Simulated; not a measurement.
# GaP: the cost of one run

Method: DFT PBE, scalar-relativistic, plane waves, PAW.

**1. Starting point**

Symmetry: P6_3mc, No. 186, hexagonal system. The conventional cell has a = 3.842 Å, b = 3.842 Å, c = 6.333 Å, α = 90.00°, β = 90.00°, γ = 120.00°. Ga (site symmetry 3m) has 4 P at 2.36 to 2.37 Å in its first shell of neighbours. P (site symmetry 3m) has 4 Ga at 2.36 to 2.37 Å in its first shell of neighbours.

Coordinates:

```cif
data_structure
_symmetry_space_group_name_H-M 'P 1'
_symmetry_Int_Tables_number 1
_cell_length_a 9.1860
_cell_length_b 9.1860
_cell_length_c 13.1505
_cell_angle_alpha 109.390
_cell_angle_beta 109.390
_cell_angle_gamma 92.833
_cell_volume 971.33
loop_
_atom_site_label
_atom_site_type_symbol
_atom_site_fract_x
_atom_site_fract_y
_atom_site_fract_z
_atom_site_occupancy
Ga1 Ga 0.25003 0.41669 0.16667 1
Ga2 Ga 0.75003 0.91669 0.16667 1
Ga3 Ga 0.58336 0.25003 0.33333 1
Ga4 Ga 0.08336 0.75003 0.33333 1
Ga5 Ga 0.91669 0.08336 0.50000 1
Ga6 Ga 0.41669 0.58336 0.50000 1
Ga7 Ga 0.25003 0.91669 0.66667 1
Ga8 Ga 0.75003 0.41669 0.66667 1
Ga9 Ga 0.58336 0.75003 0.83333 1
Ga10 Ga 0.08336 0.25003 0.83333 1
Ga11 Ga 0.91669 0.58336 0.00000 1
Ga12 Ga 0.41669 0.08336 0.00000 1
Ga13 Ga 0.16669 0.00003 0.16667 1
Ga14 Ga 0.66669 0.50003 0.16667 1
Ga15 Ga 0.50003 0.83336 0.33333 1
Ga16 Ga 0.00003 0.33336 0.33333 1
Ga17 Ga 0.83336 0.66669 0.50000 1
Ga18 Ga 0.33336 0.16669 0.50000 1
Ga19 Ga 0.16669 0.50003 0.66667 1
Ga20 Ga 0.66669 0.00003 0.66667 1
Ga21 Ga 0.50003 0.33336 0.83333 1
Ga22 Ga 0.00003 0.83336 0.83333 1
Ga23 Ga 0.83336 0.16669 0.00000 1
Ga24 Ga 0.33336 0.66669 0.00000 1
P1 P 0.43697 0.60364 0.16667 1
P2 P 0.93697 0.10364 0.16667 1
P3 P 0.77031 0.43697 0.33333 1
P4 P 0.27031 0.93697 0.33333 1
P5 P 0.10364 0.27031 0.50000 1
P6 P 0.60364 0.77031 0.50000 1
P7 P 0.43697 0.10364 0.66667 1
P8 P 0.93697 0.60364 0.66667 1
P9 P 0.77031 0.93697 0.83333 1
P10 P 0.27031 0.43697 0.83333 1
P11 P 0.10364 0.77031 0.00000 1
P12 P 0.60364 0.27031 0.00000 1
P13 P 0.35364 0.18697 0.16667 1
P14 P 0.85364 0.68697 0.16667 1
P15 P 0.68697 0.02031 0.33333 1
P16 P 0.18697 0.52031 0.33333 1
P17 P 0.02031 0.85364 0.50000 1
P18 P 0.52031 0.35364 0.50000 1
P19 P 0.35364 0.68697 0.66667 1
P20 P 0.85364 0.18697 0.66667 1
P21 P 0.68697 0.52031 0.83333 1
P22 P 0.18697 0.02031 0.83333 1
P23 P 0.02031 0.35364 0.00000 1
P24 P 0.52031 0.85364 0.00000 1
```

The runs take a perfect supercell of 48 atoms; the defect goes to fractional position (0.250, 0.417, 0.167).

**2. The perfect supercell**

Input file input.yaml:

```yaml
crystal:
  lattice:
    - [-5.762578, 3.327026, 6.332933]
    - [5.762578, -3.327026, 6.332933]
    - [5.762578, 9.981078, -6.332932]
  atoms:
    - { symbol: Ga, position: [0.250027, 0.416694, 0.166667] }
    - { symbol: Ga, position: [0.750027, 0.916694, 0.166667] }
    - { symbol: Ga, position: [0.583361, 0.250028, 0.333333] }
    - { symbol: Ga, position: [0.083361, 0.750028, 0.333333] }
    - { symbol: Ga, position: [0.916694, 0.083361, 0.5] }
    - { symbol: Ga, position: [0.416694, 0.583361, 0.5] }
    - { symbol: Ga, position: [0.250027, 0.916694, 0.666667] }
    - { symbol: Ga, position: [0.750027, 0.416694, 0.666667] }
    - { symbol: Ga, position: [0.583361, 0.750028, 0.833333] }
    - { symbol: Ga, position: [0.083361, 0.250028, 0.833333] }
    - { symbol: Ga, position: [0.916694, 0.583361, 0.0] }
    - { symbol: Ga, position: [0.416694, 0.083361, 0.0] }
    - { symbol: Ga, position: [0.166694, 2.7e-05, 0.166667] }
    - { symbol: Ga, position: [0.666694, 0.500027, 0.166667] }
    - { symbol: Ga, position: [0.500028, 0.833361, 0.333333] }
    - { symbol: Ga, position: [2.8e-05, 0.333361, 0.333333] }
    - { symbol: Ga, position: [0.833361, 0.666694, 0.5] }
    - { symbol: Ga, position: [0.333361, 0.166694, 0.5] }
    - { symbol: Ga, position: [0.166694, 0.500027, 0.666667] }
    - { symbol: Ga, position: [0.666694, 2.7e-05, 0.666667] }
    - { symbol: Ga, position: [0.500028, 0.333361, 0.833333] }
    - { symbol: Ga, position: [2.8e-05, 0.833361, 0.833333] }
    - { symbol: Ga, position: [0.833361, 0.166694, 0.0] }
    - { symbol: Ga, position: [0.333361, 0.666694, 0.0] }
    - { symbol: P, position: [0.436972, 0.603639, 0.166667] }
    - { symbol: P, position: [0.936972, 0.103639, 0.166667] }
    - { symbol: P, position: [0.770306, 0.436973, 0.333333] }
    - { symbol: P, position: [0.270306, 0.936973, 0.333333] }
    - { symbol: P, position: [0.103639, 0.270306, 0.5] }
    - { symbol: P, position: [0.603639, 0.770306, 0.5] }
    - { symbol: P, position: [0.436972, 0.103639, 0.666667] }
    - { symbol: P, position: [0.936972, 0.603639, 0.666667] }
    - { symbol: P, position: [0.770306, 0.936973, 0.833333] }
    - { symbol: P, position: [0.270306, 0.436973, 0.833333] }
    - { symbol: P, position: [0.103639, 0.770306, 0.0] }
    - { symbol: P, position: [0.603639, 0.270306, 0.0] }
    - { symbol: P, position: [0.353639, 0.186972, 0.166667] }
    - { symbol: P, position: [0.853639, 0.686972, 0.166667] }
    - { symbol: P, position: [0.686973, 0.020306, 0.333333] }
    - { symbol: P, position: [0.186973, 0.520306, 0.333333] }
    - { symbol: P, position: [0.020306, 0.853639, 0.5] }
    - { symbol: P, position: [0.520306, 0.353639, 0.5] }
    - { symbol: P, position: [0.353639, 0.686972, 0.666667] }
    - { symbol: P, position: [0.853639, 0.186972, 0.666667] }
    - { symbol: P, position: [0.686973, 0.520306, 0.833333] }
    - { symbol: P, position: [0.186973, 0.020306, 0.833333] }
    - { symbol: P, position: [0.020306, 0.353639, 0.0] }
    - { symbol: P, position: [0.520306, 0.853639, 0.0] }
basis:
  ecutwfc: 420
  fft_grid_basis: typed
kpoints:
  mp_grid: { grid: [2, 2, 2] }
hamiltonian:
  xc: pbe
  pseudopotentials: { kind: paw }
scf:
  occupations: { method: gaussian, width: 0.05 }
output:
  forces: true
  stress: false
  eigenvalues: true
  bader: false
  write_density: true
  volumetric_format: npy
```

Started as:

```console
$ dft run input.yaml --threads 8 --pin off --max-ram 16384MiB --backend cpu --events-out ev --progress --plain --runs-dir out
```

**Question.** How long does this run take on 8 threads of Intel Xeon Platinum 8488C (Sapphire Rapids), shared host, and how much memory does it need?

About 11 s, with a peak of 5.8 GiB.
